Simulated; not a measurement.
# ScAs: the cost of one run

Computed with an electronic-structure code (reference: DFT, HSE06, plane waves, PAW, unless a step's input says otherwise).

5 further runs of the same task are left out: 5 that didn't finish.

### 1 The system as given

The structure is cubic, space group Fm-3m (No. 225). Conventional cell: a = 5.474 Å, b = 5.474 Å, c = 5.474 Å, α = 90.00°, β = 90.00°, γ = 90.00°. Sc (site symmetry m-3m) has 6 As at 2.74 Å as nearest neighbours. As (site symmetry m-3m) has 6 Sc at 2.74 Å as nearest neighbours.

As a file:

```
Sc As
1.0
     0.00000    2.73711    2.73711
     2.73711    0.00000    2.73711
     2.73711    2.73711    0.00000
Sc As
1 1
Direct
  0.00000 0.00000 0.00000
  0.50000 0.50000 0.50000
```

### 2 Baseline

The input, input.yaml:

```yaml
crystal:
  lattice:
    - [0.0, 2.7371058952, 2.7371058952]
    - [2.7371058952, 0.0, 2.7371058952]
    - [2.7371058952, 2.7371058952, 0.0]
  atoms:
    - { symbol: Sc, position: [0.0, 0.0, 0.0] }
    - { symbol: As, position: [0.5, 0.5, 0.5] }
kpoints:
  mp_grid: { grid: [4, 4, 4] }
hamiltonian:
  xc: hse06
scf:
  occupations: { method: fermi_dirac, width: 0.02 }
  n_extra_bands: 4
output:
  forces: true
  stress: true
  eigenvalues: true
  write_density: true
  write_potential: true
  elf: true
  volumetric_format: npy
```

On the command line:

```bash
> dft run input.yaml --threads 4 --pin off --max-ram 3686MiB --backend cpu --events-out ev --progress --plain --runs-dir out
```

**Question.** How long does this run take on 4 threads of an x86-64 CPU, shared host, and how much memory does it need?

About 23 s, with a peak of 0.7 GiB.
